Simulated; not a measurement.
# FGe₂H₅O: reading failed and doubtful runs

Aim: try 3 inputs for FGe₂H₅O as typed, read how each ends, and find what has to change.

Program: an electronic-structure code, Gaussian basis. Level of theory: the settings change from run to run. These are calculated values, not measurements.

## (1) The relaxed structure

The structure was relaxed beforehand with PBE0-D4 in a triple-zeta def2 set.

9 atoms, charge 0, spin multiplicity 1.

Atoms are counted from 1 here; the program's logs count them from 0.

Bond lengths: F1–Ge2 1.730 Å, Ge2–O3 1.749 Å, Ge2–H5 1.535 Å, Ge2–H6 1.535 Å, O3–Ge4 1.776 Å, Ge4–H7 1.540 Å, Ge4–H8 1.540 Å, Ge4–H9 1.531 Å. Angles: F1–Ge2–O3 104.2°, F1–Ge2–H5 106.8°, F1–Ge2–H6 106.8°, O3–Ge2–H5 111.2°, O3–Ge2–H6 111.2°, H5–Ge2–H6 115.9°, Ge2–O3–Ge4 132.3°, O3–Ge4–H7 108.8°, O3–Ge4–H8 108.8°, O3–Ge4–H9 105.4°, H7–Ge4–H8 110.2°, H7–Ge4–H9 111.7°, H8–Ge4–H9 111.7°.

Coordinates:

```
F    -2.38767    1.75706    0.07189
Ge   -0.70036    1.38963    0.18324
O    -0.61514   -0.33056   -0.12087
Ge    0.74958   -1.46467   -0.19510
H     0.00071    2.18481   -0.92716
H    -0.26859    1.72100    1.61865
H     1.46731   -1.46719    1.16714
H     1.71484   -1.00825   -1.30454
H     0.12772   -2.82812   -0.51045
```

## (2) Try 1

Contents of in.yaml:

```yaml
crystal:
  periodic: [false, false, false]
  atoms:
    - {symbol: F, position_ang: [-2.387665, 1.757057, 0.071893]}
    - {symbol: Ge, position_ang: [-0.700363, 1.389630, 0.183242]}
    - {symbol: O, position_ang: [-0.615141, -0.330564, -0.120869]}
    - {symbol: Ge, position_ang: [0.749583, -1.464674, -0.195103]}
    - {symbol: H, position_ang: [0.000706, 2.184808, -0.927161]}
    - {symbol: H, position_ang: [-0.268594, 1.721004, 1.618648]}
    - {symbol: H, position_ang: [1.467312, -1.467194, 1.167139]}
    - {symbol: H, position_ang: [1.714845, -1.008245, -1.304539]}
    - {symbol: H, position_ang: [0.127717, -2.828122, -0.510453]}
basis:
  gaussian: {orbitals: STO-3G, final_grid: {core_spheres: 1, valence_spheres: 1, degree: 5}}
hamiltonian: {xc: {name: r2SCAN}}
output: {forces: true}
```

Started as:

```sh
dft run in.yaml --threads 4 --pin off --events-out ev --progress --plain --max-ram 10444MiB
```

What it wrote (excerpt; [...] marks lines left out):

```text
Functional definition: r2SCAN
  name "r2SCAN"
  cite "Furness, Kaplan, Ning, Perdew & Sun, J. Phys. Chem. Lett. 11, 8208 (2020) doi:10.1021/acs.jpclett.0c02405"
  cite "Furness, Kaplan, Ning, Perdew & Sun, J. Phys. Chem. Lett. 11, 9248 (2020) doi:10.1021/acs.jpclett.0c03077"
  parent r2scan
[...]
583 factors; integrals over basis functions are off by at most 2.9e-5 eV
[...]
mean field -116514.92598310 eV, -4281.8445532255 hartree, gradient 2.1e-5 eV, S^2 0.000000; 5 other end points of the search recorded, 0 dependent functions left out
[...]
reference -116514.92599353 eV, -4281.8445536089 hartree; 43, 43 occupied and 8, 8 virtual orbitals, 583 factors
Total energy: -116514.92599353 eV, -4281.8445536089 hartree
Atom 0 at    -2.387665     1.757057     0.071893 Å, force    -0.349948     0.394607    -0.164722 eV/Å
Atom 1 at    -0.700363     1.389630     0.183242 Å, force     2.496996     2.175355     0.300472 eV/Å
Atom 2 at    -0.615141    -0.330564    -0.120869 Å, force    -1.880012    -3.363465    -0.330692 eV/Å
Atom 3 at     0.749583    -1.464674    -0.195103 Å, force     0.216232    -0.623628    -0.333717 eV/Å
Atom 4 at     0.000706     2.184808    -0.927161 Å, force    -0.861684    -0.550587     2.820363 eV/Å
Atom 5 at    -0.268594     1.721004     1.618648 Å, force     0.051225     0.322773    -2.668069 eV/Å
Atom 6 at     1.467312    -1.467194     1.167139 Å, force    -0.583665     0.085780    -3.167239 eV/Å
Atom 7 at     1.714845    -1.008245    -1.304539 Å, force    -1.177602    -1.178968     2.916102 eV/Å
Atom 8 at     0.127717    -2.828122    -0.510453 Å, force     2.088457     2.738133     0.627501 eV/Å
Dipole moment:     0.520733    -0.097687     0.041262 e Å
```

Run time: 1 s. Hardware: 4 threads of Intel Xeon Platinum 8375C at 2.90GHz, shared host.

What is wrong: The run converged, but a converged run isn't a right one. The integration grid is far too coarse. The minimal basis stays a large error of its own. Its energy carries the error of the grid. To mend it, drop final_grid and take the default grid.

## (3) Try 2

Contents of in.yaml:

```yaml
crystal:
  periodic: [false, false, false]
  atoms:
    - {symbol: F, position_ang: [-2.387665, 1.757057, 0.071893]}
    - {symbol: Ge, position_ang: [-0.700363, 1.389630, 0.183242]}
    - {symbol: O, position_ang: [-0.615141, -0.330564, -0.120869]}
    - {symbol: Ge, position_ang: [0.749583, -1.464674, -0.195103]}
    - {symbol: H, position_ang: [0.000706, 2.184808, -0.927161]}
    - {symbol: H, position_ang: [-0.268594, 1.721004, 1.618648]}
    - {symbol: H, position_ang: [1.467312, -1.467194, 1.167139]}
    - {symbol: H, position_ang: [1.714845, -1.008245, -1.304539]}
    - {symbol: H, position_ang: [0.127717, -2.828122, -0.510453]}
basis:
  gaussian: {orbitals: "6-311G**"}
total_charge: 1
magnetization: {spin_polarized: true, initial_magnetization: 1}
hamiltonian: {xc: {name: r2SCAN}}
```

The command is unchanged.

What it wrote:

```text
Error: <dir> can't be read: No such file or directory (os error 2)
```

Run time: 0.05 s. Hardware: 4 threads of Intel Xeon Platinum 8375C at 2.90GHz, shared host.

Diagnosis: The program refused the input before any cycle. The line that matters: «<dir> can't be read: No such file or directory (os error 2)» The program finds no basis under the name given. The cure: choose a basis that the program's library holds for every element. The input also asks for charge 1 and multiplicity 2, not those of the species named; set them back first.

## (4) Try 3

Contents of in.yaml:

```yaml
crystal:
  periodic: [false, false, false]
  atoms:
    - {symbol: D, position_ang: [-2.387665, 1.757057, 0.071893]}
    - {symbol: Ge, position_ang: [-0.700363, 1.389630, 0.183242]}
    - {symbol: O, position_ang: [-0.615141, -0.330564, -0.120869]}
    - {symbol: Ge, position_ang: [0.749583, -1.464674, -0.195103]}
    - {symbol: H, position_ang: [0.000706, 2.184808, -0.927161]}
    - {symbol: H, position_ang: [-0.268594, 1.721004, 1.618648]}
    - {symbol: H, position_ang: [1.467312, -1.467194, 1.167139]}
    - {symbol: H, position_ang: [1.714845, -1.008245, -1.304539]}
    - {symbol: H, position_ang: [0.127717, -2.828122, -0.510453]}
basis:
  gaussian: {orbitals: def2-mTZVP, point_charges: [{charge: 2.00, position_ang: [5.143, -0.454, -0.543]}]}
total_charge: -1
magnetization: {spin_polarized: true, initial_magnetization: 1}
hamiltonian: {xc: {name: wPBEh}}
accuracy: high
scf: {lower_state_search: light}
```

Same command.

What it wrote:

```text
Error: YAML parse error: error: line 4 column 16: `D` is not an element symbol (H … Og, case-exact)
 --> <input>:4:16
  |
2 |   periodic: [false, false, false]
3 |   atoms:
4 |     - {symbol: D, position_ang: [-2.387665, 1.757057, 0.071893]}
  |                ^ `D` is not an element symbol (H … Og, case-exact)
5 |     - {symbol: Ge, position_ang: [-0.700363, 1.389630, 0.183242]}
6 |     - {symbol: O, position_ang: [-0.615141, -0.330564, -0.120869]}
  |
```

It took 0.05 s on 4 threads of Intel Xeon Platinum 8375C at 2.90GHz, shared host.

**Diagnosis.** The program refused the input. An element symbol is wrong. It also asks for charge -1 and multiplicity 2, another species or state than the molecule above. Cure: correct the symbol, and remove the point charge, and set charge and spin to those of the species named.

## (5) How the tries ended

```
try             level      ended                                            cause    time
  1     r2SCAN/STO-3G  converged           the integration grid is far too coarse     1 s
  2   r2SCAN/6-311G**    refused  the program finds no basis under the name given  0.05 s
  3  wPBEh/def2-mTZVP    refused                       an element symbol is wrong  0.05 s
```

**Reading.** 1 converged, 2 refused. A refusal costs next to no computing time. The dangerous case is the input that converges on a wrong geometry, charge, spin, basis or grid: often only a look at the input shows it.
